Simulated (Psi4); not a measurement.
# BaF (SMILES [F][Ba]): U-r2SCAN/def2-TZVP (core potential, sweep point 3)

Aim: the vertical doublet–quartet gap of BaF at U-r2SCAN/def2-TZVP (core potential, sweep point 3), from 2 runs. 

The calculation is run with Psi4 1.11.

**What is known from experiment.**

BaF is close to an ion pair, Ba⁺F⁻, with one unpaired electron in a largely non-bonding orbital on barium, so exciting that electron from X ²Σ⁺ to A ²Π changes the bond only a little. The gas-phase values below come from laser absorption by ablated molecules cooled to about 4 K in helium.

For ¹³⁸Ba¹⁹F the harmonic frequency ωₑ falls from 469.4052 ± 0.0034 cm⁻¹ in X to 437.9536 ± 0.0018 cm⁻¹ in A [1]. For ¹³⁶Ba¹⁹F the two are 469.8289 ± 0.0026 and 438.3443 ± 0.0021 cm⁻¹ [1], higher by about 0.4 cm⁻¹, as the lighter mass requires. These constants compare directly with computed harmonic frequencies; the fundamentals lie a few cm⁻¹ lower. The rotational constant Bₑ of the A state is 0.21227 ± 0.00009 cm⁻¹ for ¹³⁸Ba¹⁹F and 0.21274 ± 0.00012 cm⁻¹ for ¹³⁶Ba¹⁹F [1].

The A state of ¹³⁸Ba¹⁹F has a minimum-to-minimum energy Tₑ of 11962.0524 ± 0.0023 cm⁻¹ and a spin-orbit constant of 632.5369 ± 0.0025 cm⁻¹ [1]. Tₑ refers to the centre of the spin-orbit pair. The line from X (v=0, N=1) to A ²Π₁/₂ (v=0, J=1/2, +) is at 11630.0843 ± 0.002 cm⁻¹ [2]; a wavelength of 859.839 nm, quoted from earlier work, belongs to the same transition [5]. The line lies below Tₑ by about 320 cm⁻¹ through spin-orbit coupling and about 16 cm⁻¹ through the change in zero-point energy.

The fluorine nucleus splits the A ²Π₁/₂ (v=0, J=1/2, +) level by 17.7 ± 2.1 MHz [3] or 17.0 ± 1.9 MHz [1], both from saturated absorption. A fit to several such splittings gives A∥ = 60.4 ± 5.4 MHz and A⊥ = −1.4 ± 1.0 MHz [3]. In the formula used there A∥ is divided by 2J+1, so computed constants must follow the same convention. In the ground state (v=0, N=0), two absorption peaks 77 ± 5 MHz apart were found consistent with the F=0 to F=1 interval [2], but the usual value is about 66 MHz, and the peaks are broadened by collisions.

In solid neon at 5 K, fluorescence excitation puts the v=0 to v=0 band centres at 11633.03 ± 0.05 cm⁻¹ for A ²Π₁/₂ and 12257.97 ± 0.03 cm⁻¹ for A ²Π₃/₂ [4]. The first is about 3 cm⁻¹ above its gas-phase position and the second about 4 cm⁻¹ below [4], so neon narrows the spin-orbit interval. The A′ ²Δ₅/₂ bands, at 11074.4 ± 0.4 (v=0) and 11510.6 ± 0.8 cm⁻¹ (v=1), are lowered by 55 to 58 cm⁻¹ [4]. A broad band at 10856 ± 8 cm⁻¹ is assigned to A′ ²Δ₃/₂ (v=1), with a shift of about −300 cm⁻¹ [4]; so large a shift beside the others makes the assignment doubtful.

Sources

[1] "Absorption spectroscopy for laser cooling and high-fidelity detection of barium monofluoride molecules" (2023, arXiv:2307.08312)
[2] "Cold collision and high-resolution spectroscopy of buffer gas cooled BaF Molecule" (2016, arXiv:1612.07449)
[3] "Saturated absorption spectroscopy of buffer-gas-cooled Barium monofluoride molecules" (2022, arXiv:2202.02463)
[4] "BaF molecules in neon ice: trapping, spectroscopy and optical control of electron spins" (2022, arXiv:2207.07279)
[5] "Matrix isolated barium monofluoride: Assembling a sample of BaF molecules for a measurement of the electron electric dipole moment" (2024, arXiv:2410.04591)

The runs below aren't set against these values.

### 1 The system as given

BaF: 2 atoms, total charge 0, spin state doublet. As SMILES, `[F][Ba]`. The coordinates come from a PBE0-D4/def2-TZVP relaxation.

Bond lengths: F1–Ba2 2.149 Å.

### 2 A single-point energy at U-r2SCAN/def2-TZVP (core potential, sweep point 3)

calc.in reads:

```
memory 1.6 GB

molecule {
  0 2
  F      0.000000     0.000000    -0.084190
  Ba     0.000000     0.000000     2.064510
  units angstrom
  symmetry c1
}

set basis def2-TZVP
set reference uks
set puream true
set scf_type pk
set dft_radial_points 99
set dft_spherical_points 590
set maxiter 100

e_tot, wfn = energy('r2scan', return_wfn=True)
```

Run with:

```bash
psi4 calc.in calc.out -n 1
```

calc.out, shortened:

```text
[...]
    !!!  WARNING: ECP capability is in beta. Please check occupations closely.  !!!
[...]
  Running in c1 symmetry.
[...]
  Nuclear repulsion =   22.165006264392428
[...]
  Multiplicity = 2
[...]
  Nalpha       = 10
  Nbeta        = 9
[...]
    Number of basis functions: 71
[...]
   @UKS iter   1:  -125.24853314653056   -1.74656e-01   9.30415e-03 ADIIS/DIIS
[...]
   @UKS iter   9:  -125.40626880042760   -8.00023e-09   2.95964e-07 DIIS
[...]
   @S^2 Observed:                7.505623708E-01
[...]
    Orbital Energies [Eh]
    ---------------------
    Alpha Occupied:
       1A    -24.382730     2A     -1.276707     3A     -1.027904
       4A     -0.696413     5A     -0.696413     6A     -0.677359
       7A     -0.299642     8A     -0.299642     9A     -0.292971
      10A     -0.110761
    Alpha Virtual:
      11A     -0.051104    12A     -0.051096    13A     -0.050081
      14A     -0.050081    15A     -0.036482    16A      0.000178
      17A      0.000178    18A      0.038574    19A      0.043251
      20A      0.060964    21A      0.060964    22A      0.083288
      23A      0.083294    24A      0.095524    25A      0.095599
[...]
  @UKS Final Energy:  -125.40626880042760
   => Energetics <=
    Nuclear Repulsion Energy =             22.1650062643924279
    One-Electron Energy =                -226.5843717237858925
    Two-Electron Energy =                  93.1813051409519346
    DFT Exchange-Correlation Energy =     -14.1682084819860510
    Empirical Dispersion Energy =           0.0000000000000000
    VV10 Nonlocal Energy =                  0.0000000000000000
    Total Energy =                       -125.4062688004275969
[...]
 Multipole Moments:
 ------------------------------------------------------------------------------------
     Multipole            Electronic (a.u.)      Nuclear  (a.u.)        Total (a.u.)
 ------------------------------------------------------------------------------------
 L = 1.  Multiply by 2.5417464519 to convert [e a0] to [Debye]
 Dipole X            :         -0.0000000            0.0000000           -0.0000000
 Dipole Y            :         -0.0000000            0.0000000           -0.0000000
 Dipole Z            :         28.3785401          -27.2026835            1.1758566
 Magnitude           :                                                    1.1758566
[...]
```

Run time: 14 s. Hardware: 1 thread of Intel Xeon at 2.70GHz, shared host; peak memory 0.75 GiB.

### 3 The quartet at the same level

job.in reads:

```
memory 1.6 GB

molecule system {
  0 4
  F      0.000000     0.000000    -0.084190
  Ba     0.000000     0.000000     2.064510
  symmetry c1
}

set {
  basis def2-TZVP
  reference uks
  puream true
  scf_type pk
  dft_radial_points 99
  dft_spherical_points 590
  maxiter 100
}

energy_value, wavefunction = energy('r2scan', return_wfn=True)
```

Run with:

```bash
psi4 -n 1 job.in job.out
```

job.out, shortened:

```text
[...]
    !!!  WARNING: ECP capability is in beta. Please check occupations closely.  !!!
[...]
  Running in c1 symmetry.
[...]
  Nuclear repulsion =   22.165006264392428
[...]
  Multiplicity = 4
[...]
  Nalpha       = 11
  Nbeta        = 8
[...]
    Number of basis functions: 71
[...]
   @UKS iter   1:  -125.11041425666797   -3.65369e-02   2.51674e-03 DIIS/ADIIS
[...]
   @UKS iter   8:  -125.12283187223446   -2.33067e-08   5.87839e-07 DIIS
[...]
   @S^2 Observed:                3.753748159E+00
[...]
    Orbital Energies [Eh]
    ---------------------
    Alpha Occupied:
       1A    -24.681385     2A     -1.324120     3A     -1.251902
       4A     -0.745604     5A     -0.692688     6A     -0.692688
       7A     -0.565797     8A     -0.523887     9A     -0.523887
      10A     -0.106618    11A     -0.068770
    Alpha Virtual:
      12A     -0.039359    13A     -0.039359    14A     -0.032352
      15A     -0.031946    16A     -0.027684    17A     -0.027684
      18A      0.003072    19A      0.046352    20A      0.050966
      21A      0.050966    22A      0.064229    23A      0.073380
      24A      0.080460    25A      0.080460    26A      0.091910
[...]
  @UKS Final Energy:  -125.12283187223446
   => Energetics <=
    Nuclear Repulsion Energy =             22.1650062643924279
    One-Electron Energy =                -224.1434439885898939
    Two-Electron Energy =                  90.9172457197718700
    DFT Exchange-Correlation Energy =     -14.0616398678088430
    Empirical Dispersion Energy =           0.0000000000000000
    VV10 Nonlocal Energy =                  0.0000000000000000
    Total Energy =                       -125.1228318722344568
[...]
 Multipole Moments:
 ------------------------------------------------------------------------------------
     Multipole            Electronic (a.u.)      Nuclear  (a.u.)        Total (a.u.)
 ------------------------------------------------------------------------------------
 L = 1.  Multiply by 2.5417464519 to convert [e a0] to [Debye]
 Dipole X            :         -0.0000000            0.0000000           -0.0000000
 Dipole Y            :         -0.0000000            0.0000000           -0.0000000
 Dipole Z            :         26.9332027          -27.2026835           -0.2694808
 Magnitude           :                                                    0.2694808
[...]
```

Wall time 11 s (1 thread of Intel Xeon at 2.70GHz, shared host); peak memory 0.75 GiB.

### 4 What came out

Level: U-r2SCAN/def2-TZVP (core potential, sweep point 3).

| quantity | value |
| --- | --- |
| doublet: total energy | -125.40627 Eh |
| doublet: dipole moment | 2.99 D |
| doublet: HOMO energy (highest over α and β) | -3.01 eV |
| doublet: LUMO energy (lowest over α and β) | -1.91 eV |
| doublet: ⟨S²⟩ | 0.751 |
| quartet: total energy | -125.12283 Eh |
| quartet: dipole moment | 0.68 D |
| quartet: HOMO energy (highest over α and β) | -1.87 eV |
| quartet: ⟨S²⟩ | 3.754 |
| vertical energy of the quartet above the doublet | 7.713 eV |

What this shows: At this shape the quartet lies 7.71 eV (178 kcal/mol) above the doublet.
